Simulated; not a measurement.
**Ag: energies, forces and stress near the listed structure**

A set of self-consistent runs on Ag under further strains and shifts, swapped elements, distortions that keep the symmetry, other functionals, to map its energy surface near the listed cell.

Computed with an electronic-structure code (DFT PBEsol, scalar-relativistic, plane waves, PAW, unless a step's input says otherwise).

## Step 1: The system as given

Symmetry: Fm-3m, No. 225, cubic system. Conventional cell: a = 4.086 Å, b = 4.086 Å, c = 4.086 Å, α = 90.00°, β = 90.00°, γ = 90.00°. Ag (site symmetry m-3m) has 12 Ag at 2.89 Å as nearest neighbours.

As a file:

```cif
data_structure
_symmetry_space_group_name_H-M 'P 1'
_symmetry_Int_Tables_number 1
_cell_length_a 2.8894
_cell_length_b 2.8894
_cell_length_c 2.8894
_cell_angle_alpha 60.000
_cell_angle_beta 60.000
_cell_angle_gamma 60.000
_cell_volume 17.06
loop_
_atom_site_label
_atom_site_type_symbol
_atom_site_fract_x
_atom_site_fract_y
_atom_site_fract_z
_atom_site_occupancy
Ag1 Ag 0.00000 0.00000 0.00000 1
```

The structure comes from the Crystallography Open Database.

## Step 2: Functional and cell changed: r2SCAN

What differs from the listed cell: strain xx, yy, zz, yz, xz, xy = +4.5, +4.5, +4.5, +0.0, +0.0, +0.0 %.

File input.yaml:

```yaml
crystal:
  lattice:
    - [0.0, 2.134079243, 2.134079243]
    - [2.134079243, 0.0, 2.134079243]
    - [2.134079243, 2.134079243, 0.0]
  atoms:
    - { symbol: Ag, position: [0.0, 0.0, 0.0] }
basis:
  ecutwfc: 500
kpoints:
  mp_grid: { grid: [18, 18, 18] }
hamiltonian:
  xc: r2scan
scf:
  occupations: { method: gaussian, width: 0.1 }
output:
  forces: true
  stress: true
  eigenvalues: true
```

Launch:

```console
> dft run input.yaml --threads 1 --pin off --max-ram 1331MiB --backend cpu --events-out ev --progress --plain --runs-dir out
```

The log of the run (excerpt; [...] marks lines left out):

```text
Warning: RAYON_NUM_THREADS=1 ignored (pool sized by the plan → 1); use --threads N
[...]
Pseudopotentials: kind: paw
Pseudopotential: Ag, paw, valence charge 19, recommended cutoff 500 eV (meta_gga), Ag.paw
Functional definition: r2SCAN
[...]
Crystal: 1 atoms, lattice volume = 19.438 Å³
Basis set: ecut = 500 eV, 531 PW (Γ), exchange–correlation on 96×96×96 points (64 copies of the dense FFT grid, shifted against one another)
Bands: 14, of which v1, the nominal top of the filled ones, is band 10 counted from 1 (9 counted from 0)
Symmetry: 48 space group operations
Space group: Fm-3m (ITA 225), of the structure as read, at distance tolerance 2.7e-5 Å
k-points: 195 of 5832
[...]
SCF iter   1: F=—  HF=-7603.885797 eV  |F-HF|=—  |Δ(HF+E_count)|=         —  Δρ=1.03e-2  dr2=2.03e-2  dr2_τ=6.84e-4  ethr=1.77e-3  ⟨swp⟩=4.8  Hψ=13943  notcnv=0
[...]
SCF iter   6: F=-7603.881416 eV  HF=-7603.881416 eV  |F-HF|=4.63e-10  |Δ(HF+E_count)|=   6.66e-8  Δρ=5.03e-6  dr2=3.72e-9  dr2_τ=1.44e-10  ethr=5.26e-10  ⟨swp⟩=5.8  Hψ=11726  notcnv=0
[...]
SCF converged after 6 iterations
Free energy (F): -7603.881416 eV
[...]
E sigma→0 (E₀):  -7603.880763 eV
Entropy (-TS):   -0.001307 eV (-1.307 meV/atom)
Fermi energy:    14.602331 eV
[...]
--- Forces (eV/Å), atoms counted from 1 ---
  atom   1  Ag    -0.00000000     0.00000000    -0.00000000
[...]
--- Stress (GPa, compression-positive) ---
       -8.669331       0.000000      -0.000000
        0.000000      -8.669331      -0.000000
        0.000000       0.000000      -8.669331
  P = ⅓ Tr σ = -8.6693 GPa (-86.693 kbar)
--- Band table (eV; the first three rows and the last of 195) ---
  k-point 0: bands = ["-79.7726", "-42.3374", "-42.3374", "-42.3374", "7.5855", "9.8687", "9.8687", "9.8687", "10.6895", "10.6895", "30.6382", "33.6182", "33.6182", "33.6182"]
[...]
```

It took 6.9 s on 1 thread of an x86-64 CPU, shared host; peak memory 0.42 GiB.

## Step 3: One element swapped, cell strained: Ag → Cu, probe on a coarse mesh

Against the listed cell: Cu takes all sites of Ag, and lengths are scaled by 0.946 as a first guess of the size; strain xx, yy, zz, yz, xz, xy = +1.9, +1.9, +1.9, +0.0, +0.0, +0.0 %.

File input.yaml:

```yaml
crystal:
  lattice:
    - [0.0, 1.9691140792, 1.9691140792]
    - [1.9691140792, 0.0, 1.9691140792]
    - [1.9691140792, 1.9691140792, 0.0]
  atoms:
    - { symbol: Cu, position: [0.0, 0.0, 0.0] }
basis:
  ecutwfc: 420
kpoints:
  mp_grid: { grid: [8, 8, 8] }
hamiltonian:
  xc: pbesol
scf:
  occupations: { method: gaussian, width: 0.1 }
output:
  forces: true
  stress: true
  eigenvalues: true
```

Launch:

```console
> dft run input.yaml --threads 1 --pin off --max-ram 1331MiB --backend cpu --events-out ev --progress --plain --runs-dir out
```

The log of the run (excerpt; [...] marks lines left out):

```text
[...]
SCF converged after 6 iterations
Free energy (F): -6588.357853 eV
[...]
E sigma→0 (E₀):  -6588.356328 eV
Entropy (-TS):   -0.003050 eV (-3.050 meV/atom)
Fermi energy:    11.581732 eV
[...]
--- Forces (eV/Å), atoms counted from 1 ---
  atom   1  Cu    -0.00000000     0.00000000     0.00000000
[...]
--- Stress (GPa, compression-positive) ---
      -23.310046       0.000000      -0.000000
        0.000000     -23.310046       0.000000
        0.000000      -0.000000     -23.310046
  P = ⅓ Tr σ = -23.3100 GPa (-233.100 kbar)
--- Band table (eV; the first three rows and the last of 29) ---
  k-point 0: bands = ["-99.9690", "-57.4779", "-57.4779", "-57.4779", "4.0860", "9.3974", "9.3974", "9.3974", "9.9614", "9.9614", "32.2240", "32.9072", "32.9072", "32.9072"]
[...]
```

Wall time 1.3 s (1 thread of an x86-64 CPU, shared host); peak memory 0.28 GiB.

## Step 4: Substitution of an element, cell strained: Ag → Cu

input.yaml, as its differences from that of step 3:

```diff
@@ -10,3 +10,3 @@
 kpoints:
-  mp_grid: { grid: [8, 8, 8] }
+  mp_grid: { grid: [18, 18, 18] }
 hamiltonian:
```

Launch:

```console
> dft run input.yaml --threads 1 --pin off --max-ram 1331MiB --backend cpu --events-out ev --progress --plain --runs-dir out
```

The log of the run (excerpt; [...] marks lines left out):

```text
Warning: RAYON_NUM_THREADS=1 ignored (pool sized by the plan → 1); use --threads N
[...]
[... 1 set-up line as earlier in the session ...]
Pseudopotential: Cu, paw, valence charge 19, recommended cutoff 420 eV (normal), Cu.paw
Functional definition: PBEsol
[...]
Crystal: 1 atoms, lattice volume = 15.270 Å³
Basis set: ecut = 420 eV, 307 PW (Γ), exchange–correlation on 40×40×40 points (8 copies of the dense FFT grid, shifted against one another)
Bands: 14, of which v1, the nominal top of the filled ones, is band 10 counted from 1 (9 counted from 0)
[... 1 set-up line as earlier in the session ...]
Space group: Fm-3m (ITA 225), of the structure as read, at distance tolerance 2.5e-5 Å
k-points: 195 of 5832
[...]
SCF iter   1: F=—  HF=-6588.386541 eV  |F-HF|=—  |Δ(HF+E_count)|=         —  Δρ=2.14e-2  dr2=3.92e-2  ethr=1.77e-3  ⟨swp⟩=5.5  Hψ=13403  notcnv=0
[...]
SCF iter   6: F=-6588.378743 eV  HF=-6588.378743 eV  |F-HF|=5.00e-11  |Δ(HF+E_count)|=   1.30e-8  Δρ=9.28e-7  dr2=7.10e-11  ethr=2.35e-10  ⟨swp⟩=4.5  Hψ=8365  notcnv=0
[...]
SCF converged after 6 iterations
Free energy (F): -6588.378743 eV
[...]
E sigma→0 (E₀):  -6588.378066 eV
Entropy (-TS):   -0.001354 eV (-1.354 meV/atom)
Fermi energy:    11.677854 eV
[...]
--- Forces (eV/Å), atoms counted from 1 ---
  atom   1  Cu    -0.00000000     0.00000000     0.00000000
[...]
--- Stress (GPa, compression-positive) ---
      -23.654668      -0.000000      -0.000000
       -0.000000     -23.654668      -0.000000
        0.000000      -0.000000     -23.654668
  P = ⅓ Tr σ = -23.6547 GPa (-236.547 kbar)
--- Band table (eV; the first three rows and the last of 195) ---
  k-point 0: bands = ["-99.9707", "-57.4795", "-57.4795", "-57.4795", "4.0858", "9.3960", "9.3960", "9.3960", "9.9602", "9.9602", "32.2237", "32.9072", "32.9072", "32.9072"]
[...]
```

Wall time 3.6 s (1 thread of an x86-64 CPU, shared host); peak memory 0.33 GiB.

## Step 5: A distortion that keeps the symmetry

What differs from the listed cell: strain xx, yy, zz, yz, xz, xy = +0.6, +0.6, +0.6, +0.0, +0.0, +0.0 %.

File input.yaml:

```yaml
crystal:
  lattice:
    - [0.0, 2.055665065, 2.055665065]
    - [2.055665065, 0.0, 2.055665065]
    - [2.055665065, 2.055665065, 0.0]
  atoms:
    - { symbol: Ag, position: [0.0, 0.0, 0.0] }
basis:
  ecutwfc: 420
kpoints:
  mp_grid: { grid: [18, 18, 18] }
hamiltonian:
  xc: pbesol
scf:
  occupations: { method: gaussian, width: 0.1 }
output:
  forces: true
  stress: true
  eigenvalues: true
  populations: true
```

Launch:

```console
> dft run input.yaml --threads 1 --pin off --max-ram 1331MiB --backend cpu --events-out ev --progress --plain --runs-dir out
```

The log of the run (excerpt; [...] marks lines left out):

```text
Warning: RAYON_NUM_THREADS=1 ignored (pool sized by the plan → 1); use --threads N
[...]
[... 1 set-up line as earlier in the session ...]
Pseudopotential: Ag, paw, valence charge 19, recommended cutoff 420 eV (normal), Ag.paw
[... 1 set-up line as earlier in the session ...]
[...]
Crystal: 1 atoms, lattice volume = 17.373 Å³
Basis set: ecut = 420 eV, 331 PW (Γ), exchange–correlation on 40×40×40 points (8 copies of the dense FFT grid, shifted against one another)
Bands: 14, of which v1, the nominal top of the filled ones, is band 10 counted from 1 (9 counted from 0)
[... 1 set-up line as earlier in the session ...]
Space group: Fm-3m (ITA 225), of the structure as read, at distance tolerance 2.6e-5 Å
k-points: 195 of 5832
[...]
SCF iter   1: F=—  HF=-7522.244987 eV  |F-HF|=—  |Δ(HF+E_count)|=         —  Δρ=9.93e-3  dr2=1.61e-2  ethr=1.77e-3  ⟨swp⟩=4.7  Hψ=13491  notcnv=0
[...]
SCF iter   6: F=-7522.240270 eV  HF=-7522.240270 eV  |F-HF|=2.73e-11  |Δ(HF+E_count)|=   5.53e-9  Δρ=8.77e-7  dr2=4.44e-11  ethr=2.77e-11  ⟨swp⟩=2.3  Hψ=9137  notcnv=0
[...]
SCF converged after 6 iterations
Free energy (F): -7522.240270 eV
[...]
E sigma→0 (E₀):  -7522.239771 eV
Entropy (-TS):   -0.000998 eV (-0.998 meV/atom)
Fermi energy:    16.690884 eV
[...]
--- Forces (eV/Å), atoms counted from 1 ---
  atom   1  Ag    -0.00000000     0.00000000     0.00000000
[...]
--- Stress (GPa, compression-positive) ---
       -4.446721      -0.000000      -0.000000
       -0.000000      -4.446721       0.000000
        0.000000       0.000000      -4.446721
  P = ⅓ Tr σ = -4.4467 GPa (-44.467 kbar)
--- Band table (eV; the first three rows and the last of 195) ---
  k-point 0: bands = ["-75.0548", "-38.4737", "-38.4737", "-38.4737", "9.0391", "12.0639", "12.0639", "12.0639", "13.0814", "13.0814", "32.5428", "36.0184", "36.0184", "36.0184"]
[...]
--- Löwdin populations: 1 site ---
  site symbol       q [e]
     0     Ag     18.8700
  spilling = 0.006844 (of n_electrons = 19.000000)
```

It took 4.7 s on 1 thread of an x86-64 CPU, shared host; peak memory 0.33 GiB.

Per atom:

| atom | Löwdin electrons |
| --- | --- |
| Ag1 | 18.87 |

## Step 6: Strain and moves within the space group

Against the listed cell: strain xx, yy, zz, yz, xz, xy = +0.9, +0.9, +0.9, +0.0, +0.0, +0.0 %.

File input.yaml:

```yaml
crystal:
  lattice:
    - [0.0, 2.061528762, 2.061528762]
    - [2.061528762, 0.0, 2.061528762]
    - [2.061528762, 2.061528762, 0.0]
  atoms:
    - { symbol: Ag, position: [0.0, 0.0, 0.0] }
basis:
  ecutwfc: 420
kpoints:
  mp_grid: { grid: [18, 18, 18] }
hamiltonian:
  xc: pbesol
scf:
  occupations: { method: gaussian, width: 0.1 }
output:
  forces: true
  stress: true
  eigenvalues: true
```

Launch:

```console
> dft run input.yaml --threads 1 --pin off --max-ram 1331MiB --backend cpu --events-out ev --progress --plain --runs-dir out
```

The log of the run (excerpt; [...] marks lines left out):

```text
Warning: RAYON_NUM_THREADS=1 ignored (pool sized by the plan → 1); use --threads N
[...]
[... 3 set-up lines as earlier in the session ...]
[...]
Crystal: 1 atoms, lattice volume = 17.523 Å³
Basis set: ecut = 420 eV, 331 PW (Γ), exchange–correlation on 40×40×40 points (8 copies of the dense FFT grid, shifted against one another)
Bands: 14, of which v1, the nominal top of the filled ones, is band 10 counted from 1 (9 counted from 0)
[... 2 set-up lines as earlier in the session ...]
k-points: 195 of 5832
[...]
SCF iter   1: F=—  HF=-7522.240518 eV  |F-HF|=—  |Δ(HF+E_count)|=         —  Δρ=9.91e-3  dr2=1.62e-2  ethr=1.77e-3  ⟨swp⟩=4.7  Hψ=13449  notcnv=0
[...]
SCF iter   6: F=-7522.235763 eV  HF=-7522.235763 eV  |F-HF|=2.36e-11  |Δ(HF+E_count)|=   5.69e-9  Δρ=8.65e-7  dr2=4.45e-11  ethr=2.88e-11  ⟨swp⟩=2.3  Hψ=9144  notcnv=0
[...]
SCF converged after 6 iterations
Free energy (F): -7522.235763 eV
[...]
E sigma→0 (E₀):  -7522.235258 eV
Entropy (-TS):   -0.001010 eV (-1.010 meV/atom)
Fermi energy:    16.500035 eV
[...]
--- Forces (eV/Å), atoms counted from 1 ---
  atom   1  Ag     0.00000000     0.00000000    -0.00000000
[...]
--- Stress (GPa, compression-positive) ---
       -5.225762       0.000000      -0.000000
        0.000000      -5.225762      -0.000000
        0.000000       0.000000      -5.225762
  P = ⅓ Tr σ = -5.2258 GPa (-52.258 kbar)
--- Band table (eV; the first three rows and the last of 195) ---
  k-point 0: bands = ["-75.2229", "-38.6445", "-38.6445", "-38.6445", "8.9117", "11.9043", "11.9043", "11.9043", "12.9065", "12.9065", "32.3359", "35.7628", "35.7628", "35.7628"]
[...]
```

It took 4.3 s on 1 thread of an x86-64 CPU, shared host; peak memory 0.33 GiB.

## Step 7: Strain and moves within the space group

What differs from the listed cell: strain xx, yy, zz, yz, xz, xy = -0.3, -0.3, -0.3, +0.0, +0.0, +0.0 %.

input.yaml, as its differences from that of step 6:

```diff
@@ -2,5 +2,5 @@
   lattice:
-    - [0.0, 2.061528762, 2.061528762]
-    - [2.061528762, 0.0, 2.061528762]
-    - [2.061528762, 2.061528762, 0.0]
+    - [0.0, 2.037767509, 2.037767509]
+    - [2.037767509, 0.0, 2.037767509]
+    - [2.037767509, 2.037767509, 0.0]
   atoms:
@@ -19 +19,2 @@
   eigenvalues: true
+  populations: true
```

Launch:

```console
> dft run input.yaml --threads 1 --pin off --max-ram 1331MiB --backend cpu --events-out ev --progress --plain --runs-dir out
```

The log of the run (excerpt; [...] marks lines left out):

```text
Warning: RAYON_NUM_THREADS=1 ignored (pool sized by the plan → 1); use --threads N
[...]
[... 3 set-up lines as earlier in the session ...]
[...]
Crystal: 1 atoms, lattice volume = 16.924 Å³
Basis set: ecut = 420 eV, 331 PW (Γ), exchange–correlation on 40×40×40 points (8 copies of the dense FFT grid, shifted against one another)
Bands: 14, of which v1, the nominal top of the filled ones, is band 10 counted from 1 (9 counted from 0)
[... 2 set-up lines as earlier in the session ...]
k-points: 195 of 5832
[...]
SCF iter   1: F=—  HF=-7522.253760 eV  |F-HF|=—  |Δ(HF+E_count)|=         —  Δρ=9.92e-3  dr2=1.54e-2  ethr=1.77e-3  ⟨swp⟩=4.6  Hψ=13504  notcnv=0
[...]
SCF iter   6: F=-7522.249126 eV  HF=-7522.249126 eV  |F-HF|=1.00e-11  |Δ(HF+E_count)|=   4.73e-9  Δρ=5.81e-7  dr2=1.82e-11  ethr=1.69e-11  ⟨swp⟩=2.4  Hψ=8906  notcnv=0
[...]
SCF converged after 6 iterations
Free energy (F): -7522.249126 eV
[...]
E sigma→0 (E₀):  -7522.248637 eV
Entropy (-TS):   -0.000977 eV (-0.977 meV/atom)
Fermi energy:    17.289962 eV
[...]
--- Forces (eV/Å), atoms counted from 1 ---
  atom   1  Ag    -0.00000000     0.00000000     0.00000000
[...]
--- Stress (GPa, compression-positive) ---
       -1.783431      -0.000000      -0.000000
       -0.000000      -1.783431      -0.000000
       -0.000000       0.000000      -1.783431
  P = ⅓ Tr σ = -1.7834 GPa (-17.834 kbar)
--- Band table (eV; the first three rows and the last of 195) ---
  k-point 0: bands = ["-74.5292", "-37.9396", "-37.9396", "-37.9396", "9.4387", "12.5621", "12.5621", "12.5621", "13.6280", "13.6280", "33.1857", "36.8109", "36.8109", "36.8109"]
[...]
--- Löwdin populations: 1 site ---
  site symbol       q [e]
     0     Ag     18.8678
  spilling = 0.006956 (of n_electrons = 19.000000)
```

It took 5 s on 1 thread of an x86-64 CPU, shared host; peak memory 0.33 GiB.

By site:

| atom | Löwdin electrons |
| --- | --- |
| Ag1 | 18.87 |

## Step 8: Strain and moves within the space group

Against the listed cell: strain xx, yy, zz, yz, xz, xy = +1.7, +1.7, +1.7, +0.0, +0.0, +0.0 %.

input.yaml, as its differences from that of step 7:

```diff
@@ -2,5 +2,5 @@
   lattice:
-    - [0.0, 2.037767509, 2.037767509]
-    - [2.037767509, 0.0, 2.037767509]
-    - [2.037767509, 2.037767509, 0.0]
+    - [0.0, 2.078261751, 2.078261751]
+    - [2.078261751, 0.0, 2.078261751]
+    - [2.078261751, 2.078261751, 0.0]
   atoms:
```

Launch:

```console
> dft run input.yaml --threads 1 --pin off --max-ram 1331MiB --backend cpu --events-out ev --progress --plain --runs-dir out
```

The log of the run (excerpt; [...] marks lines left out):

```text
Warning: RAYON_NUM_THREADS=1 ignored (pool sized by the plan → 1); use --threads N
[...]
[... 3 set-up lines as earlier in the session ...]
[...]
Crystal: 1 atoms, lattice volume = 17.953 Å³
Basis set: ecut = 420 eV, 339 PW (Γ), exchange–correlation on 40×40×40 points (8 copies of the dense FFT grid, shifted against one another)
Bands: 14, of which v1, the nominal top of the filled ones, is band 10 counted from 1 (9 counted from 0)
[... 2 set-up lines as earlier in the session ...]
k-points: 195 of 5832
[...]
SCF iter   1: F=—  HF=-7522.223869 eV  |F-HF|=—  |Δ(HF+E_count)|=         —  Δρ=9.90e-3  dr2=1.67e-2  ethr=1.77e-3  ⟨swp⟩=4.7  Hψ=13444  notcnv=0
[...]
SCF iter   6: F=-7522.218980 eV  HF=-7522.218980 eV  |F-HF|=9.09e-13  |Δ(HF+E_count)|=   4.48e-9  Δρ=9.08e-7  dr2=5.81e-11  ethr=1.68e-11  ⟨swp⟩=2.3  Hψ=8308  notcnv=0
[...]
SCF converged after 6 iterations
Free energy (F): -7522.218980 eV
[...]
E sigma→0 (E₀):  -7522.218444 eV
Entropy (-TS):   -0.001072 eV (-1.072 meV/atom)
Fermi energy:    15.970522 eV
[...]
--- Forces (eV/Å), atoms counted from 1 ---
  atom   1  Ag    -0.00000000     0.00000000    -0.00000000
[...]
--- Stress (GPa, compression-positive) ---
       -7.217876      -0.000000      -0.000000
        0.000000      -7.217876      -0.000000
       -0.000000       0.000000      -7.217876
  P = ⅓ Tr σ = -7.2179 GPa (-72.179 kbar)
--- Band table (eV; the first three rows and the last of 195) ---
  k-point 0: bands = ["-75.6917", "-39.1205", "-39.1205", "-39.1205", "8.5568", "11.4587", "11.4587", "11.4587", "12.4185", "12.4185", "31.7538", "35.0433", "35.0433", "35.0433"]
[...]
--- Löwdin populations: 1 site ---
  site symbol       q [e]
     0     Ag     18.8730
  spilling = 0.006684 (of n_electrons = 19.000000)
```

It took 5 s on 1 thread of an x86-64 CPU, shared host; peak memory 0.34 GiB.

Site by site:

| atom | Löwdin electrons |
| --- | --- |
| Ag1 | 18.87 |

## Step 9: Strain and moves within a subgroup

Against the listed cell: strain xx, yy, zz, yz, xz, xy = +1.7, +0.2, +0.2, +0.0, +0.0, +0.0 %.

File input.yaml:

```yaml
crystal:
  lattice:
    - [0.0, 2.047329217, 2.047329217]
    - [2.077975717, 0.0, 2.047329217]
    - [2.077975717, 2.047329217, 0.0]
  atoms:
    - { symbol: Ag, position: [0.0, 0.0, 0.0] }
basis:
  ecutwfc: 420
kpoints:
  mp_grid: { grid: [16, 16, 16] }
hamiltonian:
  xc: pbesol
scf:
  occupations: { method: gaussian, width: 0.1 }
output:
  forces: true
  stress: true
  eigenvalues: true
```

Launch:

```console
> dft run input.yaml --threads 1 --pin off --max-ram 1331MiB --backend cpu --events-out ev --progress --plain --runs-dir out
```

The log of the run (excerpt; [...] marks lines left out):

```text
Warning: RAYON_NUM_THREADS=1 ignored (pool sized by the plan → 1); use --threads N
[...]
[... 3 set-up lines as earlier in the session ...]
[...]
Crystal: 1 atoms, lattice volume = 17.420 Å³
Basis set: ecut = 420 eV, 331 PW (Γ), exchange–correlation on 40×40×40 points (8 copies of the dense FFT grid, shifted against one another)
Bands: 14, of which v1, the nominal top of the filled ones, is band 10 counted from 1 (9 counted from 0)
Symmetry: 16 space group operations
Space group: I4/mmm (ITA 139), of the structure as read, at distance tolerance 2.6e-5 Å
k-points: 349 of 4096
[...]
SCF iter   1: F=—  HF=-7522.242428 eV  |F-HF|=—  |Δ(HF+E_count)|=         —  Δρ=9.96e-3  dr2=1.62e-2  ethr=1.77e-3  ⟨swp⟩=4.7  Hψ=24211  notcnv=0
[...]
SCF iter   6: F=-7522.237632 eV  HF=-7522.237632 eV  |F-HF|=4.37e-11  |Δ(HF+E_count)|=  1.42e-10  Δρ=6.52e-7  dr2=5.92e-11  ethr=4.20e-11  ⟨swp⟩=2.7  Hψ=16485  notcnv=0
[...]
SCF converged after 6 iterations
Free energy (F): -7522.237632 eV
[...]
E sigma→0 (E₀):  -7522.236961 eV
Entropy (-TS):   -0.001342 eV (-1.342 meV/atom)
Fermi energy:    16.613631 eV
[...]
--- Forces (eV/Å), atoms counted from 1 ---
  atom   1  Ag     0.00000000     0.00000000    -0.00000000
[...]
--- Stress (GPa, compression-positive) ---
       -4.878576       0.000000       0.000000
        0.000000      -4.612516      -0.000000
        0.000000      -0.000000      -4.612516
  P = ⅓ Tr σ = -4.7012 GPa (-47.012 kbar)
--- Band table (eV; the first three rows and the last of 349) ---
  k-point 0: bands = ["-75.1082", "-38.5281", "-38.5281", "-38.5277", "8.9991", "11.9516", "12.0448", "12.0448", "12.9779", "13.0727", "32.4811", "35.8138", "36.0016", "36.0016"]
[...]
```

Run time: 6.9 s. Hardware: 1 thread of an x86-64 CPU, shared host; peak memory 0.37 GiB.

## Step 10: Results

| step | case | energy (meV/atom) | pressure (GPa) | largest force (eV/Å) | gap on the mesh (eV) |
| --- | --- | --- | --- | --- | --- |
| 2 | functional and cell changed: r2SCAN | n/a | -8.7 | 0.00 | 0.00 |
| 4 | substitution of an element, cell strained: Ag → Cu | n/a | -23.7 | 0.00 | 0.00 |
| 5 | a distortion that keeps the symmetry | +0.0 | -4.4 | 0.00 | 0.00 |
| 6 | strain and moves within the space group | +4.5 | -5.2 | 0.00 | 0.00 |
| 7 | strain and moves within the space group | -8.9 | -1.8 | 0.00 | 0.00 |
| 8 | strain and moves within the space group | +21.3 | -7.2 | 0.00 | 0.00 |
| 9 | strain and moves within a subgroup | +2.8* | -4.7 | 0.00 | 0.00 |

Energies are counted from step 5, with the smearing taken to zero; a star marks another k mesh, which can shift energies by itself, so starred rows don't rank against the others. Other atoms or functionals have another zero of energy (n/a). A gap of 0.00 means none on the mesh at this level.

**Reading.** The distorted cells of the listed formula and level show no gap on the mesh.
